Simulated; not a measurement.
**Tb4S: a closer look at a trial structure**

This session takes a relaxed cell of Tb4S and sets out to see whether it has a gap, which orbitals make up the states near it and how charge is shared.

Computed with an electronic-structure code (DFT PBE, scalar-relativistic, plane waves, PAW; 4f electrons in the core of a trivalent norm-conserving potential, unless a step's input says otherwise).

3 further runs of the same task are left out: 2 that didn't finish, 1 set aside as unsound or not needed. Runs told in other sessions of the task aren't counted.

## (1) Starting point

Symmetry: Im-3m, No. 229, cubic system. Conventional cell: a = 6.600 Å, b = 6.600 Å, c = 6.600 Å, α = 90.00°, β = 90.00°, γ = 90.00°. Tb (site symmetry -3m) has 2 S at 2.86 Å in its first shell of neighbours. Around S (site symmetry m-3m) lie 8 Tb at 2.86 Å.

As a file:

```
CELL_PARAMETERS angstrom
-3.29995 3.29995 3.29995
3.29995 -3.29995 3.29995
3.29995 3.29995 -3.29995
ATOMIC_POSITIONS crystal
Tb 0.00000 0.00000 0.50000
Tb 0.50000 0.00000 0.00000
Tb 0.00000 0.50000 0.00000
Tb 0.50000 0.50000 0.50000
S 0.00000 0.00000 0.00000
```

It is the end of an earlier relaxation with the same method, from a database cell with other species swapped in; it is a trial structure. At a tolerance of 0.05 Å it has space group Im-3m (No. 229); it has 28.75 Å³/atom, an uncorrected energy of -0.25 eV/atom over the elements.

## (2) Electronic structure at the relaxed geometry

The input, input.yaml:

```yaml
crystal:
  lattice:
    - [-3.2999513121, 3.2999513121, 3.2999513121]
    - [3.2999513121, -3.2999513121, 3.2999513121]
    - [3.2999513121, 3.2999513121, -3.2999513121]
  atoms:
    - { symbol: Tb, position: [0.0, 0.0, 0.5] }
    - { symbol: Tb, position: [0.5, 0.0, 0.0] }
    - { symbol: Tb, position: [0.0, 0.5, 0.0] }
    - { symbol: Tb, position: [0.5, 0.5, 0.5] }
    - { symbol: S, position: [0.0, 0.0, 0.0] }
basis:
  ecutwfc: 690
kpoints:
  mp_grid: { grid: [8, 8, 8] }
  band_path:
    path:
      - [[0.0, 0.0, 0.0], [0.5, -0.5, 0.5], [0.0, 0.0, 0.5], [0.0, 0.0, 0.0], [0.25, 0.25, 0.25], [0.5, -0.5, 0.5]]
      - [[0.25, 0.25, 0.25], [0.0, 0.0, 0.5]]
    npoints: 14
hamiltonian:
  xc: pbe
  pseudopotentials:
    kind: paw
    paw: { Tb: "pseudopotentials/pbe/nc/lanthanide_3plus/Tb.nc.paw" }
scf:
  occupations: { method: gaussian, width: 0.1 }
  n_extra_bands: 12
output:
  forces: true
  stress: true
  eigenvalues: true
  populations: true
  dos: { projected: true, de: 0.02, nscf_kmesh: { grid: [10, 10, 10] } }
  bader: true
```

Run with:

```console
$ dft run input.yaml --threads 1 --pin off --max-ram 2560MiB --backend cpu --events-out ev --progress --plain --runs-dir out
```

Output:

```text
Error: output.bader: true with hamiltonian.pseudopotentials: <unaugmented record beside PAW files> — this reads the all-electron partial waves of every species, and a norm-conserving record has none; drop the request, or put every species on PAW files
```

Wall time 0.04 s (1 thread of Arm Neoverse V2, shared host); peak memory 0.069 GiB.

The program refused the input.

## (3) Electronic structure at the relaxed geometry

Edit input.yaml of step 2 so:

```diff
@@ -15,7 +15,2 @@
   mp_grid: { grid: [8, 8, 8] }
-  band_path:
-    path:
-      - [[0.0, 0.0, 0.0], [0.5, -0.5, 0.5], [0.0, 0.0, 0.5], [0.0, 0.0, 0.0], [0.25, 0.25, 0.25], [0.5, -0.5, 0.5]]
-      - [[0.25, 0.25, 0.25], [0.0, 0.0, 0.5]]
-    npoints: 14
 hamiltonian:
@@ -34,2 +29,6 @@
   dos: { projected: true, de: 0.02, nscf_kmesh: { grid: [10, 10, 10] } }
-  bader: true
+  bader: false
+  write_density: true
+  write_potential: true
+  elf: true
+  volumetric_format: npy
```

Run with:

```console
$ dft run input.yaml --threads 1 --pin off --max-ram 2560MiB --backend cpu --events-out ev --progress --plain --runs-dir out
```

Output:

```text
Warning: RAYON_NUM_THREADS=1 ignored (pool sized by the plan → 1); use --threads N
Tb: read from a norm-conserving record beside PAW files; such a site has no one-centre terms, and under a hybrid no exact exchange with its core (scaled_semilocal), whatever hamiltonian.pseudopotentials.frozen_core_exchange says
scf.n_extra_bands = 12 over 25 filled bands (N_el = 50.0): the run solves 37 bands
Engine: dft, aarch64-unknown-linux-gnu
Pseudopotentials: kind: paw
Pseudopotential: Tb, nc, valence charge 11, recommended cutoff 680.284656 eV (normal), <dir>
Pseudopotential: S, paw, valence charge 6, recommended cutoff 420 eV (normal), S.paw
Functional definition: PBE
  parameter kappa = 0.804
  parameter beta = 0.06672455060314922
  exchange = pbe_x(kappa = kappa, mu = beta*pi^2/3)
  correlation = pbe_c(beta = beta)
Crystal: 5 atoms, lattice volume = 143.742 Å³
Basis set: ecut = 690 eV, 5895 PW (Γ), exchange–correlation on 100×100×100 points (8 copies of the dense FFT grid, shifted against one another)
Bands: 37, of which v1, the nominal top of the filled ones, is band 25 counted from 1 (24 counted from 0)
Symmetry: 48 space group operations
Space group: Im-3m (ITA 229), of the structure as read, at distance tolerance 5.2e-5 Å
k-points: 29 of 512
Non-local potential: Tb, projectors of the file, l = 0: 2, l = 1: 2, l = 2: 2, l = 3: 1
Non-local potential: S, projectors of the file, l = 0: 2, l = 1: 2, l = 2: 2
PAW form: soft (Blöchl's): semilocal exchange-correlation on the pseudo side does not see the compensation charge
PAW one-centre angular grid: S, 110 points (default); XC on 64 Gauss nodes
Initial density: superposition of atomic densities (chi_scale 0.1, normalization cell)
Initial wavefunctions: pseudopotential atomic-orbital guess
Functional: x = pbe(κ = 0.804, μ = 0.2195149727645171), c = pbe(β = 0.06672455060314922)
SCF iter   1: F=—  HF=-5545.222519 eV  |F-HF|=—  |Δ(HF+E_count)|=         —  Δρ=1.50e-2  dr2=4.62e-1  ethr=3.10e-3  ⟨swp⟩=7.1  Hψ=4488  notcnv=0  defer=4
preconditioner: auto → Kerker (q_TF=auto, 2.288 Å⁻¹)  [metal: Δε(μ)=0.005 eV  Ē_g=4.844 eV  σ=0.100 eV  W_gap=0.03  n_scr=18 (ndim 8)  ℏωp=12.4 eV  f_vac=0.000  D(μ)=7.07/eV (n_scr^D=54)]
SCF iter   2: F=—  HF=-5545.138024 eV  |F-HF|=—  |Δ(HF+E_count)|=   8.45e-2  Δρ=8.86e-3  dr2=1.48e-1  ethr=9.25e-4  ⟨swp⟩=2.4  Hψ=1551  notcnv=0  defer=57
SCF iter   3: F=—  HF=-5545.116566 eV  |F-HF|=—  |Δ(HF+E_count)|=   2.15e-2  Δρ=1.76e-3  dr2=3.54e-3  ethr=2.96e-4  ⟨swp⟩=4.0  Hψ=1962  notcnv=0  defer=57
SCF iter   4: F=—  HF=-5545.117446 eV  |F-HF|=—  |Δ(HF+E_count)|=   8.80e-4  Δρ=3.32e-4  dr2=2.10e-4  ethr=7.09e-6  ⟨swp⟩=3.1  Hψ=2008  notcnv=0  defer=100
SCF iter   5: F=—  HF=-5545.117482 eV  |F-HF|=—  |Δ(HF+E_count)|=   3.58e-5  Δρ=8.20e-5  dr2=2.03e-5  ethr=4.20e-7  ⟨swp⟩=2.2  Hψ=1280  notcnv=0  defer=100
SCF iter   6: F=—  HF=-5545.117366 eV  |F-HF|=—  |Δ(HF+E_count)|=   1.16e-4  Δρ=1.78e-5  dr2=5.36e-7  ethr=4.06e-8  ⟨swp⟩=2.2  Hψ=1230  notcnv=0  defer=115
SCF iter   7: F=-5545.117366 eV  HF=-5545.117366 eV  |F-HF|=1.82e-8  |Δ(HF+E_count)|=   4.06e-8  Δρ=4.17e-6  dr2=3.88e-8  ethr=2.00e-10  ⟨swp⟩=18.6  Hψ=8670  notcnv=0
SCF 1 converged in 7 iterations: F = -5545.117366 eV  dr2 = 3.88e-8
NSCF: frozen V_eff on 47 k-points
SCF converged after 7 iterations
Free energy (F): -5545.117366 eV
Harris-Foulkes:  -5545.117366 eV  (|F-HF|=1.82e-8)
Internal energy: -5545.080607 eV  (E = F + TS)
E sigma→0 (E₀):  -5545.098986 eV
Entropy (-TS):   -0.036759 eV (-7.352 meV/atom)
Fermi energy:    10.376869 eV
--- Per-component energies (eV) ---
  E_band       = -466.265279
  E_kinetic    = 1237.185339
  E_local      = -2414.596894  (includes V_loc(G=0)·N_el)
  E_nonlocal   = 154.256836
  E_hartree    = 720.632127
  E_xc         = -1272.117995
  E_vxc        = -879.308774  (∫ρ·V_xc dr)
  E_paw        = -600.406948  (= ΣΔE_a)
  E_vpaw       = -5.064217  (= ΣTr[D̂ρ^β])
  E_aug_tail   = 0.000000  (compensation charges beyond the density's cutoff)
  E_ewald      = -3370.033072
  E_smearing   = -0.036759  (= −TS)
  E_closure    = 0.000000  (closes the sum)
  Σ components = -5545.117366   (vs F -5545.117366, Δ=0.00e0)
--- Forces (eV/Å), atoms counted from 1 ---
  atom   1  Tb     0.00000000     0.00000000    -0.00000000
  atom   2  Tb     0.00000000    -0.00000000    -0.00000000
  atom   3  Tb     0.00000000    -0.00000000     0.00000000
  atom   4  Tb     0.00000000     0.00000000     0.00000000
  atom   5  S     -0.00000000     0.00000000     0.00000000
  max |Σ_I F_I| component: 1.75e-29 eV/Å
--- Stress (GPa, compression-positive) ---
       -0.001775      -0.000000       0.000000
        0.000000      -0.001775       0.000000
       -0.000000      -0.000000      -0.001775
  P = ⅓ Tr σ = -0.0018 GPa (-0.018 kbar)
--- Band table (eV; the first three rows and the last of 29) ---
  k-point 0: bands = ["-35.7447", "-35.6341", "-35.6341", "-35.6341", "-12.8874", "-12.8874", "-12.8874", "-12.7547", "-12.7547", "-12.7547", "-12.1258", "-12.1258", "-12.1258", "-12.0537", "-11.9516", "-11.9516", "-4.1279", "6.2758", "6.2758", "6.2758", "6.5795", "8.2688", "8.2688", "9.4887", "9.4887", "9.9389", "9.9389", "9.9389", "12.9482", "12.9482", "12.9482", "13.0402", "13.8848", "13.8848", "13.8848", "14.3244", "14.3244"]
  k-point 1: bands = ["-35.7404", "-35.6383", "-35.6342", "-35.6342", "-12.8837", "-12.8767", "-12.8549", "-12.7440", "-12.7420", "-12.7249", "-12.1597", "-12.1532", "-12.1200", "-12.0794", "-11.9829", "-11.9640", "-4.0633", "5.8859", "6.0887", "6.2131", "6.8262", "8.4119", "8.4536", "9.5674", "9.6252", "10.0362", "10.0587", "10.2248", "12.7133", "12.7667", "13.1433", "13.2155", "13.3485", "13.6246", "13.8202", "14.3311", "14.5008"]
  k-point 2: bands = ["-35.7284", "-35.6502", "-35.6345", "-35.6344", "-12.8778", "-12.8572", "-12.7621", "-12.7054", "-12.6942", "-12.6395", "-12.2505", "-12.2300", "-12.1623", "-12.1035", "-12.0716", "-11.9898", "-3.9026", "5.2381", "5.7134", "6.0878", "7.3004", "8.7771", "8.9334", "9.7133", "10.0165", "10.1477", "10.3885", "10.8989", "12.2072", "12.4040", "12.5144", "13.3852", "13.5028", "13.5449", "13.7585", "14.0730", "14.3664"]
  k-point 28: bands = ["-35.6885", "-35.6885", "-35.6885", "-35.5812", "-13.1654", "-12.8637", "-12.8637", "-12.7105", "-12.7105", "-12.7105", "-12.0880", "-12.0880", "-12.0880", "-12.0180", "-12.0180", "-12.0180", "-3.2336", "4.3214", "4.3214", "4.3214", "9.1727", "9.1727", "9.1727", "10.3268", "10.3268", "10.3268", "10.5729", "10.5729", "11.7754", "11.7754", "11.7754", "13.2672", "13.2672", "13.2672", "13.7574", "15.9139", "16.3974"]
--- Löwdin populations: 5 sites ---
  site symbol       q [e]
     0     Tb     10.9351
     1     Tb     10.9351
     2     Tb     10.9351
     3     Tb     10.9351
     4      S      6.0574
  spilling = 0.004040 (of n_electrons = 50.000000)
```

Run time: 35 s. Hardware: 1 thread of Arm Neoverse V2, shared host; peak memory 0.61 GiB.

By site:

```tsv
atom	Löwdin electrons
Tb1	10.94
Tb2	10.94
Tb3	10.94
Tb4	10.94
S5	6.06
```

The Löwdin counts miss 0.20 of the 50 electrons, which the atomic orbitals do not span, so they are no charges.

Counts of states by energy window (eV from the Fermi level), total and by projection:

```
from  to  total  Tb 6s  Tb 5d  S 3p
  -6  -5   3.60   0.39   0.76  2.34
  -5  -4   2.36   0.08   0.36  1.82
  -4  -3   0.21   0.13   0.05  0.01
  -3  -2   0.85   0.48   0.30  0.03
  -2  -1   3.35   0.84   2.31  0.08
  -1   0   5.62   0.48   4.83  0.10
   0   1   5.44   0.30   4.79  0.06
   1   2   5.64   0.29   4.93  0.15
   2   3   5.83   0.55   4.63  0.11
```

The solved bands begin to run out at 3.9 eV, so nothing above is shown.

A further 34 or so states lie below the table's range.

The maps below are laid out on this run's own conventional cell (a, b, c = 6.600, 6.600, 6.600 Å).

Density in a lattice plane of the grid's cell (edges 6.60 and 6.60 Å, at 0.250 of the third edge), which holds Tb.

Ten even steps from '0' (0.08 e/Å³) to '9' (2.65 e/Å³):
```
000000000000000000000000
000012221000000012221000
000147874100000147874100
001399798310001389799310
001596269510001596269510
001389799310001399798310
000147874100000147874100
000012221000000012221000
000000000000000000000000
000000000000000000000000
000000000000000000000000
000012221000000012221000
000147874100000147874100
001389799310001389798310
001596269510001596269510
001399798310001389798310
000147874100000147874100
000012221000000012221000
000000000000000000000000
000000000000000000000000
```
Columns run along the first of these edges and rows up along the second, over one cell in 24 and 20 even steps from the bottom left corner. Atoms in the plane (fractional): Tb at (0.25, 0.75), Tb at (0.75, 0.25), Tb at (0.75, 0.75), Tb at (0.25, 0.25).

ELF in the same plane.

Ten even steps from ' ' (0.02) to '@' (0.86):
```
--::........::::..::--==++==--::..::::........::
::..  ..--++**++--....::==::....--++**++--..  ..
......==%%@@@@@@%%==..::::::..==%%@@@@@@%%==....
....--%%@@##++##@@%%--..::..--%%@@##++##@@%%--..
::::==@@@@--  --@@@@==::::::==@@@@--  --@@@@==::
::..--%%@@##++##@@%%--......--%%@@##++##@@%%--..
::::..==%%@@@@@@%%==..........==%%@@@@@@%%==..::
==::....--++**++--..  ..::..  ..--++**++--....::
++==--::..::::........::--::........::::..::--==
**++==--::::::......::------::......::::::--==++
++==--::..::::........::--::........::::..::--==
==::....--++**++--..  ..::..  ..--++**++--....::
::::..==%%@@@@@@%%==..........==%%@@@@@@%%==..::
::..--%%@@##++##@@%%--......--%%@@##++##@@%%--..
::::==@@@@--  --@@@@==::::::==@@@@--  --@@@@==::
....--%%@@##++##@@%%--..::..--%%@@##++##@@%%--..
......==%%@@@@@@%%==..::::::..==%%@@@@@@%%==....
::..  ..--++**++--....::==::....--++**++--..  ..
--::........::::..::--==++==--::..::::........::
----::......::::::--==++**++==--::::::......::--
```
Columns run along the first of these edges and rows up along the second, over one cell in 24 and 20 even steps from the bottom left corner. Atoms in the plane (fractional): Tb at (0.25, 0.75), Tb at (0.75, 0.25), Tb at (0.75, 0.75), Tb at (0.25, 0.25).

Both are smooth fields of the valence electrons: close to the nuclei they are not physical.

The highest ELF values outside the cores: 0.85 in the shell around S, 0.8 Å from S; 0.56 between the atoms, 2.3 Å from Tb.

## (4) Summary of results

| quantity | value |
| --- | --- |
| gap | none (metal) |
| states at the Fermi level | 8.11 per eV per cell |

**Reading.** It comes out metallic. Of the projected weight within 0.25 eV of the Fermi level, the largest part is Tb 5d (90 %). These runs have no spin-orbit coupling; with Tb it would split and shift bands. The lanthanide's 4f electrons sit in the core of its potential, so it is trivalent by construction and shows no f bands or moments.

